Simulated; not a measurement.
# TiPd3: single points about a listed cell, part 2 of 2

How do energy, forces, pressure and gap of TiPd3 change under further strains and shifts, swapped elements, distortions that keep the symmetry? Each case is one self-consistent run.

DFT PBE, scalar-relativistic, plane waves, PAW.

**6. Substitution of an element, cell strained: Ti → Mn**

input.yaml

```yaml
crystal:
  lattice:
    - [3.763298886, 0.0, 0.0]
    - [0.0, 3.763298886, 0.0]
    - [0.0, 0.0, 3.763298886]
  atoms:
    - { symbol: Mn, position: [0.0, 0.0, 0.0], spin: 3.99 }
    - { symbol: Pd, position: [0.0, 0.5, 0.5], spin: 0.22 }
    - { symbol: Pd, position: [0.5, 0.0, 0.5], spin: 0.22 }
    - { symbol: Pd, position: [0.5, 0.5, 0.0], spin: 0.22 }
basis:
  ecutwfc: 420
kpoints:
  mp_grid: { grid: [12, 12, 12] }
hamiltonian:
  xc: pbe
scf:
  occupations: { method: gaussian, width: 0.1 }
output:
  forces: true
  stress: true
  eigenvalues: true
  populations: true
magnetization:
  spin_polarized: true
```

Command:

```console
dft run input.yaml --threads 1 --pin off --max-ram 1331MiB --backend cpu --events-out ev --progress --plain --runs-dir out
```

The program printed:

```text
Warning: RAYON_NUM_THREADS=1 ignored (pool sized by the plan → 1); use --threads N
Engine: dft, x86_64-unknown-linux-gnu
Pseudopotentials: kind: paw
Pseudopotential: Mn, paw, valence charge 15, recommended cutoff 420 eV (normal), Mn.paw
Pseudopotential: Pd, paw, valence charge 18, recommended cutoff 420 eV (normal), Pd.paw
Functional definition: PBE
  parameter kappa = 0.804
  parameter beta = 0.06672455060314922
  exchange = pbe_x(kappa = kappa, mu = beta*pi^2/3)
  correlation = pbe_c(beta = beta)
Crystal: 4 atoms, lattice volume = 53.297 Å³
Basis set: ecut = 420 eV, 1021 PW (Γ), exchange–correlation on 54×54×54 points (8 copies of the dense FFT grid, shifted against one another)
Bands: 45, of which v1, the nominal top of the filled ones, is band 35 counted from 1 (34 counted from 0)
Symmetry: 48 space group operations
Space group: Pm-3m (ITA 221), of the structure as read, at distance tolerance 3.8e-5 Å
Magnetic group: BNS 221.92 (UNI 1594), of the structure as read, at distance tolerance 3.8e-5 Å
k-points: 84 of 1728
Non-local potential: Mn, projectors of the file, l = 0: 3, l = 1: 2, l = 2: 3, l = 3: 1
Non-local potential: Pd, projectors of the file, l = 0: 2, l = 1: 2, l = 2: 2, l = 3: 1
PAW form: soft (Blöchl's): semilocal exchange-correlation on the pseudo side does not see the compensation charge
PAW one-centre angular grid: Mn, 590 points (default); XC on 64 Gauss nodes
PAW one-centre angular grid: Pd, 590 points (default); XC on 64 Gauss nodes
Initial density: superposition of atomic densities (chi_scale 0.1, normalization cell, long waves kept (reshape's long-wave potential 0.00 eV rms))
Starting moments: Σ|m| = 4.65 μB on 4 of 4 sites
Initial wavefunctions: pseudopotential atomic-orbital guess
Functional: x = pbe(κ = 0.804, μ = 0.2195149727645171), c = pbe(β = 0.06672455060314922)
SCF iter   1: F=—  HF=-24824.167691 eV  |F-HF|=—  |Δ(HF+E_count)|=         —  Δρ=1.84e-1 (↑1.33e-1 ↓1.84e-1)  dr2=7.37e1  dr2_m=7.38e-1  M=3.608 μB ∫|m|=3.713 μB  β_m=0.30  ethr=3.10e-3  ⟨swp⟩=5.9  Hψ=26766  notcnv=0  defer=97
Mixer restart at iter 1: flushing history
preconditioner: auto → Kerker (q_TF=auto, 2.848 Å⁻¹)  [metal: Δε(μ)=0.003 eV  Ē_g=9.166 eV  σ=0.100 eV  W_gap=0.02  n_scr=18 (ndim 8)  ℏωp=30.9 eV  f_vac=0.000  D(μ)=4.74/eV (n_scr^D=56)]
spin=Collinear: Kerker preconditioning applied to the charge; magnetization (m = ρ↑ − ρ↓) channel mixes plain (no charge-response kernel on spin).
SCF iter   2: F=—  HF=-24820.103795 eV  |F-HF|=—  |Δ(HF+E_count)|=    4.06e0  Δρ=6.94e-2 (↑5.79e-2 ↓6.94e-2)  dr2=1.40e1  dr2_m=2.40e-2  M=4.195 μB ∫|m|=4.332 μB  β_m=0.38  ethr=3.10e-3  ⟨swp⟩=3.1  Hψ=16092  notcnv=0  defer=628
SCF iter   3: F=—  HF=-24818.003543 eV  |F-HF|=—  |Δ(HF+E_count)|=    2.10e0  Δρ=2.34e-2 (↑2.34e-2 ↓2.29e-2)  dr2=1.58e0  dr2_m=2.77e-2  M=4.362 μB ∫|m|=4.537 μB  β_m=0.49  ethr=3.10e-3  ⟨swp⟩=2.2  Hψ=12999  notcnv=0  defer=656
SCF iter   4: F=—  HF=-24817.657720 eV  |F-HF|=—  |Δ(HF+E_count)|=   3.46e-1  Δρ=1.54e-2 (↑1.10e-2 ↓1.54e-2)  dr2=1.91e-1  dr2_m=1.34e-2  M=4.347 μB ∫|m|=4.559 μB  β_m=0.63  ethr=2.29e-3  ⟨swp⟩=2.1  Hψ=9779  notcnv=0  defer=656
SCF iter   5: F=—  HF=-24817.736214 eV  |F-HF|=—  |Δ(HF+E_count)|=         —  Δρ=9.03e-3 (↑5.22e-3 ↓9.03e-3)  dr2=7.39e-2  dr2_m=6.12e-3  M=4.237 μB ∫|m|=4.465 μB  β_m=0.63  ethr=2.76e-4  ⟨swp⟩=2.3  Hψ=13150  notcnv=0  defer=654
Mixer restart at iter 5: flushing history
SCF iter   6: F=—  HF=-24817.772087 eV  |F-HF|=—  |Δ(HF+E_count)|=   3.59e-2  Δρ=5.64e-3 (↑4.40e-3 ↓5.64e-3)  dr2=6.81e-3  dr2_m=1.10e-2  M=4.284 μB ∫|m|=4.507 μB  β_m=0.78  ethr=1.07e-4  ⟨swp⟩=2.0  Hψ=12280  notcnv=0  defer=654
SCF iter   7: F=—  HF=-24817.772500 eV  |F-HF|=—  |Δ(HF+E_count)|=   4.12e-4  Δρ=2.96e-3 (↑1.53e-3 ↓2.96e-3)  dr2=1.24e-2  dr2_m=6.41e-4  M=4.253 μB ∫|m|=4.475 μB  β_m=0.88  ethr=9.87e-6  ⟨swp⟩=2.0  Hψ=11910  notcnv=0  defer=654
SCF iter   8: F=—  HF=-24817.770258 eV  |F-HF|=—  |Δ(HF+E_count)|=   2.24e-3  Δρ=2.41e-3 (↑2.41e-3 ↓1.38e-3)  dr2=4.29e-3  dr2_m=4.02e-4  M=4.292 μB ∫|m|=4.509 μB  β_m=0.94  ethr=9.87e-6  ⟨swp⟩=2.0  Hψ=13942  notcnv=0  defer=656
SCF iter   9: F=—  HF=-24817.771918 eV  |F-HF|=—  |Δ(HF+E_count)|=   1.66e-3  Δρ=1.59e-3 (↑1.59e-3 ↓5.99e-4)  dr2=1.67e-3  dr2_m=1.96e-4  M=4.292 μB ∫|m|=4.510 μB  β_m=0.97  ethr=6.22e-6  ⟨swp⟩=2.2  Hψ=11032  notcnv=0  defer=654
SCF iter  10: F=—  HF=-24817.771951 eV  |F-HF|=—  |Δ(HF+E_count)|=   3.32e-5  Δρ=4.60e-4 (↑4.60e-4 ↓1.92e-4)  dr2=1.67e-4  dr2_m=1.89e-5  M=4.286 μB ∫|m|=4.505 μB  β_m=0.99  ethr=2.42e-6  ⟨swp⟩=1.6  Hψ=8459  notcnv=0  defer=654
SCF iter  11: F=—  HF=-24817.771932 eV  |F-HF|=—  |Δ(HF+E_count)|=   1.87e-5  Δρ=2.03e-5 (↑1.70e-5 ↓2.03e-5)  dr2=8.54e-7  dr2_m=1.45e-8  M=4.283 μB ∫|m|=4.502 μB  β_m=0.99  ethr=2.41e-7  ⟨swp⟩=1.6  Hψ=8638  notcnv=0  defer=654
SCF iter  12: F=—  HF=-24817.771925 eV  |F-HF|=—  |Δ(HF+E_count)|=   7.72e-6  Δρ=4.42e-6 (↑2.90e-6 ↓4.42e-6)  dr2=2.66e-8  dr2_m=2.07e-9  M=4.283 μB ∫|m|=4.502 μB  β_m=1.00  ethr=1.24e-9  ⟨swp⟩=2.0  Hψ=11869  notcnv=0  defer=654
SCF iter  13: F=-24817.771925 eV  HF=-24817.771925 eV  |F-HF|=2.19e-8  |Δ(HF+E_count)|=   1.62e-9  Δρ=3.06e-6 (↑2.74e-6 ↓3.06e-6)  dr2=2.39e-8  dr2_m=2.56e-10  M=4.283 μB ∫|m|=4.502 μB  ethr=3.85e-11  ⟨swp⟩=8.4  Hψ=32979  notcnv=0
SCF 1 converged in 13 iterations: F = -24817.771925 eV  dr2 = 2.39e-8
SCF converged after 13 iterations
Magnetization: 4.2831 μB (36.6416 up, 32.3584 down)
Absolute magnetization: 4.5030 μB (∫|ρ↑−ρ↓|, with the PAW one-centre terms)
Spin contamination: 0.1948 ħ² per cell (⟨S²⟩ above its minimum at these occupations)
Per-site moments (μB) at R_I (Å): [(3.685814267082796, 1.0976848417929816), (0.1835514114878036, 1.0976848417929816), (0.18355141148780335, 1.0976848417929816), (0.1835514114878032, 1.0976848417929816)]
Free energy (F): -24817.771925 eV
Harris-Foulkes:  -24817.771925 eV  (|F-HF|=2.19e-8)
Internal energy: -24817.748892 eV  (E = F + TS)
E sigma→0 (E₀):  -24817.760409 eV
Entropy (-TS):   -0.023032 eV (-5.758 meV/atom)
Fermi energy:    21.093825 eV
--- Per-component energies (eV) ---
  E_band       = -506.726566
  E_kinetic    = 1853.542512
  E_local      = -6662.331881  (includes V_loc(G=0)·N_el)
  E_nonlocal   = 896.924090
  E_hartree    = 2741.676998
  E_xc         = -623.938188
  E_vxc        = -786.178766  (∫ρ·V_xc dr)
  E_paw        = -12554.094976  (= ΣΔE_a)
  E_vpaw       = -1292.039279  (= ΣTr[D̂ρ^β])
  E_aug_tail   = 0.000558  (compensation charges beyond the density's cutoff)
  E_ewald      = -10469.528006
  E_smearing   = -0.023032  (= −TS)
  E_closure    = -0.000000  (closes the sum)
  Σ components = -24817.771925   (vs F -24817.771925, Δ=0.00e0)
--- Forces (eV/Å), atoms counted from 1 ---
  atom   1  Mn    -0.00000000    -0.00000000    -0.00000000
  atom   2  Pd     0.00000000     0.00000000     0.00000000
  atom   3  Pd     0.00000000    -0.00000000     0.00000000
  atom   4  Pd     0.00000000    -0.00000000     0.00000000
  max |Σ_I F_I| component: 7.65e-29 eV/Å
--- Stress (GPa, compression-positive) ---
       25.733901       0.000000       0.000000
        0.000000      25.733901       0.000000
        0.000000       0.000000      25.733901
  P = ⅓ Tr σ = 25.7339 GPa (257.339 kbar)
--- Band table (eV; the first three rows and the last of 168) ---
  k-point 0 ↑: bands = ["-63.4526", "-63.3662", "-63.3662", "-59.6655", "-29.3671", "-29.3671", "-29.3671", "-29.1110", "-29.1110", "-29.1110", "-28.9649", "-28.9649", "-28.9649", "-28.3851", "-28.3851", "-28.3851", "13.0227", "14.7412", "15.2011", "15.2011", "15.4068", "15.4068", "15.4068", "17.9798", "17.9798", "17.9798", "19.6485", "19.6485", "20.8076", "20.8076", "20.9369", "21.1003", "21.1003", "21.1003", "21.3630", "21.3630", "21.3630", "24.0179", "24.0179", "24.0179", "31.9334", "31.9334", "32.3276", "34.0023", "34.0023"]
  k-point 1 ↑: bands = ["-63.4513", "-63.3675", "-63.3662", "-59.6655", "-29.3626", "-29.3626", "-29.3599", "-29.1121", "-29.1121", "-29.1113", "-28.9709", "-28.9674", "-28.9674", "-28.3875", "-28.3861", "-28.3861", "13.1128", "14.7987", "15.2386", "15.2650", "15.4407", "15.4584", "15.4584", "17.9298", "18.0167", "18.0167", "19.5970", "19.6673", "20.7384", "20.7699", "20.8584", "20.8584", "20.8789", "21.1003", "21.1823", "21.1823", "21.3631", "23.6170", "24.4170", "24.4170", "31.9298", "32.0579", "32.6320", "33.9186", "34.0022"]
  k-point 2 ↑: bands = ["-63.4474", "-63.3713", "-63.3662", "-59.6656", "-29.3498", "-29.3498", "-29.3391", "-29.1161", "-29.1161", "-29.1123", "-28.9887", "-28.9741", "-28.9741", "-28.3939", "-28.3889", "-28.3889", "13.3780", "14.9642", "15.3439", "15.4499", "15.5405", "15.6127", "15.6127", "17.7863", "18.1252", "18.1252", "19.4494", "19.7228", "20.1885", "20.1885", "20.5423", "20.6016", "20.7703", "20.9123", "20.9123", "21.1003", "21.3636", "22.6470", "25.3027", "25.3027", "31.9230", "31.9662", "33.5177", "33.7302", "33.7302"]
  k-point 83 ↓: bands = ["-63.2200", "-63.2200", "-63.2200", "-55.6281", "-29.3085", "-29.1452", "-29.1452", "-29.1452", "-28.7971", "-28.7971", "-28.7936", "-28.7936", "-28.7936", "-24.4528", "-24.4528", "-24.4528", "15.0993", "15.5860", "15.5860", "15.5860", "17.7356", "17.7356", "17.7356", "18.6041", "18.6041", "18.6041", "19.1633", "19.1633", "21.1641", "21.1641", "21.1641", "21.6291", "21.6291", "21.6291", "21.9035", "23.1938", "23.1938", "23.1938", "23.6140", "23.6140", "29.2071", "29.2071", "29.2071", "29.6486", "37.8299"]
--- Löwdin populations: 4 sites ---
  site symbol       q [e]    m [muB]
     0     Mn     15.2533     3.8300
     1     Pd     17.3786     0.1973
     2     Pd     17.3786     0.1973
     3     Pd     17.3786     0.1973
  spilling = 0.023347 (of n_electrons = 69.000000)
```

It took 26 s on 1 thread of an x86-64 CPU, shared host; peak memory 0.59 GiB.

Site by site:

| atom | moment in the atom's sphere (μB) | Löwdin electrons |
| --- | --- | --- |
| Mn1 | 3.69 | 15.25 |
| Pd2 | 0.18 | 17.38 |
| Pd3 | 0.18 | 17.38 |
| Pd4 | 0.18 | 17.38 |

The Löwdin counts miss 1.61 of the 69 electrons, which the atomic orbitals do not span, so they are no charges.

**7. A change within the space group**

The change: strain xx, yy, zz, yz, xz, xy = +3.1, +3.1, +3.1, +0.0, +0.0, +0.0 %.

input.yaml

```yaml
crystal:
  lattice:
    - [3.937847, 0.0, 0.0]
    - [0.0, 3.937847, 0.0]
    - [0.0, 0.0, 3.937847]
  atoms:
    - { symbol: Ti, position: [0.0, 0.0, 0.0] }
    - { symbol: Pd, position: [0.0, 0.5, 0.5] }
    - { symbol: Pd, position: [0.5, 0.0, 0.5] }
    - { symbol: Pd, position: [0.5, 0.5, 0.0] }
basis:
  ecutwfc: 420
kpoints:
  mp_grid: { grid: [12, 12, 12] }
hamiltonian:
  xc: pbe
scf:
  occupations: { method: gaussian, width: 0.1 }
output:
  forces: true
  stress: true
  eigenvalues: true
```

Command:

```console
dft run input.yaml --threads 1 --pin off --max-ram 1331MiB --backend cpu --events-out ev --progress --plain --runs-dir out
```

The program printed, cut to the lines that bear on the results:

```text
Warning: RAYON_NUM_THREADS=1 ignored (pool sized by the plan → 1); use --threads N
[...]
Pseudopotentials: kind: paw
Pseudopotential: Ti, paw, valence charge 12, recommended cutoff 420 eV (normal), Ti.paw
Pseudopotential: Pd, paw, valence charge 18, recommended cutoff 420 eV (normal), Pd.paw
Functional definition: PBE
[...]
Crystal: 4 atoms, lattice volume = 61.063 Å³
[...]
--- Forces (eV/Å), atoms counted from 1 ---
  atom   1  Ti     0.00000000     0.00000000     0.00000000
  atom   2  Pd     0.00000000    -0.00000000     0.00000000
  atom   3  Pd     0.00000000    -0.00000000     0.00000000
  atom   4  Pd    -0.00000000     0.00000000     0.00000000
[...]
--- Stress (GPa, compression-positive) ---
       -1.758127      -0.000000       0.000000
       -0.000000      -1.758127       0.000000
        0.000000       0.000000      -1.758127
  P = ⅓ Tr σ = -1.7581 GPa (-17.581 kbar)
--- Band table (eV; the first three rows and the last of 84) ---
[...]
```

It took 6.3 s on 1 thread of an x86-64 CPU, shared host; peak memory 0.48 GiB.

**8. All points side by side**

This closing draws on all 2 parts.

```
step                                                case  energy (meV/atom)  pressure (GPa)  largest force (eV/Å)  gap on the mesh (eV)
   2                a distortion that keeps the symmetry               +0.0            47.7                  0.00                  0.00
   3                      a distortion of lower symmetry            +638.4*            32.1                 11.00                  0.00
   4                      a distortion of lower symmetry              -61.4            40.0                  0.51                  0.00
   6  substitution of an element, cell strained: Ti → Mn                n/a            25.7                  0.00                  0.00
   7                     a change within the space group             -298.9            -1.8                  0.00                  0.00
```

Energies are counted from step 2, with the smearing taken to zero; a star marks another k mesh, which can shift energies by itself, so starred rows don't rank against the others. Other atoms or functionals have another zero of energy (n/a). A gap of 0.00 means none on the mesh at this level.

What this shows: Among the distorted cells of the listed formula and level the largest force, 11.00 eV/Å, comes in step 3, shared by 3 atoms. The distorted cells of the listed formula and level show no gap on the mesh.
